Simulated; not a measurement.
# CH8AlBSi: inputs that go wrong

Aim: try 3 inputs for CH8AlBSi as typed, read how each ends, and find what has to change.

Program: an electronic-structure code, Gaussian basis. Level of theory: the settings change from run to run. These are calculated values, not measurements.

1 further run of the same task is left out (it didn't finish).

**1. The relaxed structure**

An earlier PBE0-D4 in a triple-zeta def2 set relaxation fixed the geometry.

SMILES `B[CH]([AlH2])[SiH3]`, 12 atoms, charge 0, spin multiplicity 1.

Atoms are counted from 1 here; the program's logs count them from 0.

Bond lengths: B1–C2 1.507 Å, B1–H5 1.202 Å, B1–H6 1.199 Å, C2–Al3 2.026 Å, C2–Si4 1.847 Å, C2–H7 1.091 Å, Al3–H8 1.579 Å, Al3–H9 1.581 Å, Si4–H10 1.556 Å, Si4–H11 1.479 Å, Si4–H12 1.481 Å. Angles: C2–B1–H5 120.4°, C2–B1–H6 121.2°, H5–B1–H6 118.4°, B1–C2–Al3 103.6°, B1–C2–Si4 119.2°, B1–C2–H7 118.7°, Al3–C2–Si4 84.4°, Al3–C2–H7 108.2°, Si4–C2–H7 114.9°, C2–Al3–H8 120.1°, C2–Al3–H9 114.4°, H8–Al3–H9 124.8°, C2–Si4–H10 102.5°, C2–Si4–H11 116.8°, C2–Si4–H12 115.4°, H10–Si4–H11 103.5°, H10–Si4–H12 103.7°, H11–Si4–H12 112.6°.

**2. Try 1**

Contents of in.yaml:

```yaml
crystal:
  periodic: [false, false, false]
  atoms:
    - {symbol: B, position_ang: [-1.668686, 0.378113, 0.418829]}
    - {symbol: C, position_ang: [-0.220723, 0.678027, 0.407182]}
    - {symbol: Al, position_ang: [0.637450, -1.110195, 0.851422]}
    - {symbol: Si, position_ang: [0.741530, 0.561208, -1.118842]}
    - {symbol: H, position_ang: [-2.186207, -0.322689, -0.446059]}
    - {symbol: H, position_ang: [-2.455214, 0.711480, 1.243338]}
    - {symbol: H, position_ang: [0.113280, 1.345533, 1.179899]}
    - {symbol: H, position_ang: [-0.127500, -2.428877, 0.515391]}
    - {symbol: H, position_ang: [1.956210, -1.044817, 1.777697]}
    - {symbol: H, position_ang: [0.293331, 0.655493, -2.082772]}
    - {symbol: H, position_ang: [-0.006669, 0.355493, -2.382772]}
    - {symbol: H, position_ang: [1.883484, 1.489204, -1.328310]}
basis:
  gaussian: {orbitals: def2-SVPD}
hamiltonian: {xc: {name: SPW92}}
output: {forces: true}
```

Started as:

```
dft run in.yaml --threads 2 --pin off --events-out ev --progress --plain --max-ram 4352MiB
```

The log of the run (excerpt; [...] marks lines left out):

```text
Functional definition: SPW92
  name "SPW92"
  cite "Dirac, Proc. Camb. Phil. Soc. 26, 376 (1930) doi:10.1017/S0305004100016108"
  cite "Slater, Phys. Rev. 81, 385 (1951) doi:10.1103/PhysRev.81.385"
  cite "Perdew & Wang, Phys. Rev. B 45, 13244 (1992) doi:10.1103/PhysRevB.45.13244"
[...]
1297 factors; their error is unknown
[...]
mean field -16221.85478460 eV, -596.1421677661 hartree, gradient 5.1e-5 eV, S^2 0.000000; 0 other end points of the search recorded, 0 dependent functions left out
[...]
reference -16221.85484247 eV, -596.1421698927 hartree; 23, 23 occupied and 129, 129 virtual orbitals, 1297 factors
Total energy: -16221.85484247 eV, -596.1421698927 hartree
Atom 0 at    -1.668686     0.378113     0.418829 Å, force    -0.385876    -0.924643    -0.571450 eV/Å
Atom 1 at    -0.220723     0.678027     0.407182 Å, force    -0.960272     0.277624    -0.139717 eV/Å
Atom 2 at     0.637450    -1.110195     0.851422 Å, force     0.275719     0.176940    -0.583194 eV/Å
Atom 3 at     0.741530     0.561208    -1.118842 Å, force    10.538757    -3.553599    19.292876 eV/Å
Atom 4 at    -2.186207    -0.322689    -0.446059 Å, force     0.161653     0.001390    -0.248763 eV/Å
Atom 5 at    -2.455214     0.711480     1.243338 Å, force    -0.224025     0.319416     0.731415 eV/Å
Atom 6 at     0.113280     1.345533     1.179899 Å, force     0.484125     1.132661     0.551563 eV/Å
Atom 7 at    -0.127500    -2.428877     0.515391 Å, force    -0.272949    -0.337304    -0.079865 eV/Å
Atom 8 at     1.956210    -1.044817     1.777697 Å, force    -0.193795     0.134742    -0.128382 eV/Å
Atom 9 at     0.293331     0.655493    -2.082772 Å, force     3.117466    14.958092    -5.858682 eV/Å
Atom 10 at    -0.006669     0.355493    -2.382772 Å, force   -12.283916   -12.362446   -12.377445 eV/Å
Atom 11 at     1.883484     1.489204    -1.328310 Å, force    -0.256886     0.177127    -0.588355 eV/Å
Dipole moment:     0.098448     0.465445    -0.637218 e Å
```

Run time: 1.6 s. Hardware: 2 threads of Arm Neoverse V2, shared host.

**Diagnosis.** It ended without an error, which proves nothing about the input. One atom was put on top of another. The shortest distance is 0.52 Å (H10–H11), against 1.09 Å in the relaxed molecule. Its coordinates are also moved off the relaxed structure. Its energy is no property of the relaxed molecule. Fix: restore the atom's position.

**3. Try 2**

Contents of in.yaml:

```yaml
crystal:
  periodic: [true, true, true]
  atoms:
    - {symbol: B, position_ang: [-1.704045, 0.371996, 0.391574]}
    - {symbol: C, position_ang: [-0.227717, 0.674265, 0.419863]}
    - {symbol: Al, position_ang: [0.617330, -1.113706, 0.858628]}
    - {symbol: Si, position_ang: [0.749540, 0.546872, -1.142146]}
    - {symbol: H, position_ang: [-2.164997, -0.323831, -0.472999]}
    - {symbol: H, position_ang: [-2.437433, 0.775640, 1.250438]}
    - {symbol: H, position_ang: [0.142258, 1.410253, 1.134514]}
    - {symbol: H, position_ang: [-0.142270, -2.454727, 0.514418]}
    - {symbol: H, position_ang: [1.932411, -1.018834, 1.731877]}
    - {symbol: H, position_ang: [1.459205, -0.828861, -0.984960]}
    - {symbol: H, position_ang: [-0.017591, 0.399426, -2.397917]}
    - {symbol: H, position_ang: [1.870307, 1.506207, -1.269291]}
basis:
  gaussian: {orbitals: cc-pVDZ}
hamiltonian: {xc: {name: BLYP}}
output: {forces: true}
```

Launched as before.

The log of the run:

```text
Error: YAML parse error: error: line 2 column 3: crystal: missing field `lattice` (a structure is typed as `lattice` and `atoms`, a molecule's as `atoms` in Å alone, or read from a run's directory, `checkpoint`)
 --> <input>:2:3
  |
1 | crystal:
2 |   periodic: [true, true, true]
  |   ^ crystal: missing field `lattice` (a structure is typed as `lattice` and `atoms`, a molecule's as `atoms` in Å alone, or read from a run's directory, `checkpoint`)
3 |   atoms:
4 |     - {symbol: B, position_ang: [-1.704045, 0.371996, 0.391574]}
  |
```

Run time: 0.05 s. Hardware: 2 threads of Arm Neoverse V2, shared host.

Diagnosis: The program refused the input. The molecule is marked periodic without a cell. To mend it, set periodic to false, or give a lattice.

**4. Try 3**

Contents of in.yaml:

```yaml
crystal:
  periodic: [false, false, false]
  atoms:
    - {symbol: B, position_ang: [-1.704045, 0.371996, 0.391574]}
    - {symbol: C, position_ang: [-0.227717, 0.674265, 0.419863]}
    - {symbol: Al, position_ang: [0.617330, -1.113706, 0.858628]}
    - {symbol: Si, position_ang: [0.749540, 0.546872, -1.142146]}
    - {symbol: H, position_ang: [-2.164997, -0.323831, -0.472999]}
    - {symbol: H, position_ang: [-2.437433, 0.775640, 1.250438]}
    - {symbol: H, position_ang: [0.142258, 1.410253, 1.134514]}
    - {symbol: H, position_ang: [-0.142270, -2.454727, 0.514418]}
    - {symbol: H, position_ang: [1.932411, -1.018834, 1.731877]}
    - {symbol: H, position_ang: [1.459205, -0.828861, -0.984960]}
    - {symbol: H, position_ang: [-0.017591, 0.399426, -2.397917]}
    - {symbol: H, position_ang: [1.870307, 1.506207, -1.269291]}
basis:
  gaussian: {orbitals: "6-31G*", final_grid: {core_spheres: 1, valence_spheres: 1, degree: 1}}
hamiltonian: {xc: {name: r2SCAN}}
```

The command is unchanged.

The log of the run:

```text
Functional definition: r2SCAN
  name "r2SCAN"
  cite "Furness, Kaplan, Ning, Perdew & Sun, J. Phys. Chem. Lett. 11, 8208 (2020) doi:10.1021/acs.jpclett.0c02405"
  cite "Furness, Kaplan, Ning, Perdew & Sun, J. Phys. Chem. Lett. 11, 9248 (2020) doi:10.1021/acs.jpclett.0c03077"
  parent r2scan
  parameter k0 = 0.174
  parameter k1 = 0.065
  parameter a1 = 4.9479
  exchange = r2scan_x(k0 = k0, k1 = k1, a1 = a1)
  correlation = r2scan_c
1078 factors; their error is unknown
mean field evaluation 1: about -16308.0046 eV, gradient 4.8e1 eV
mean field evaluation 2: about -16298.4345 eV, gradient 7.1e1 eV
mean field evaluation 4: about -16313.9112 eV, gradient 1.8e0 eV
mean field evaluation 8: about -16283.7504 eV, gradient 3.7e1 eV
mean field evaluation 16: about -16323.1052 eV, gradient 2.4e1 eV
mean field evaluation 32: about -16328.9235 eV, gradient 3.3e0 eV
mean field -16329.01058264 eV, -600.0800707112 hartree, gradient 2.3e-5 eV, S^2 0.000000; 2 other end points of the search recorded, 0 dependent functions left out
reference -16329.01063842 eV, -600.0800727608 hartree; 23, 23 occupied and 61, 61 virtual orbitals, 1078 factors
Total energy: -16329.01063842 eV, -600.0800727608 hartree
```

Wall time 2 s (2 threads of Arm Neoverse V2, shared host).

What is wrong: The run converged, but a converged run isn't a right one. The integration grid is far too coarse. Its energy carries the error of the grid. Fix: drop final_grid and take the default grid.

**5. Summary**

| try | level | ended | cause | time |
| --- | --- | --- | --- | --- |
| 1 | SPW92/def2-SVPD | converged | one atom was put on top of another | 1.6 s |
| 2 | BLYP/cc-pVDZ | refused | the molecule is marked periodic without a cell | 0.05 s |
| 3 | r2SCAN/6-31G* | converged | the integration grid is far too coarse | 2 s |

2 converged, 1 refused. A refusal costs next to no computing time. The dangerous case is the input that converges on a wrong geometry, charge, spin, basis or grid: often only a look at the input shows it.
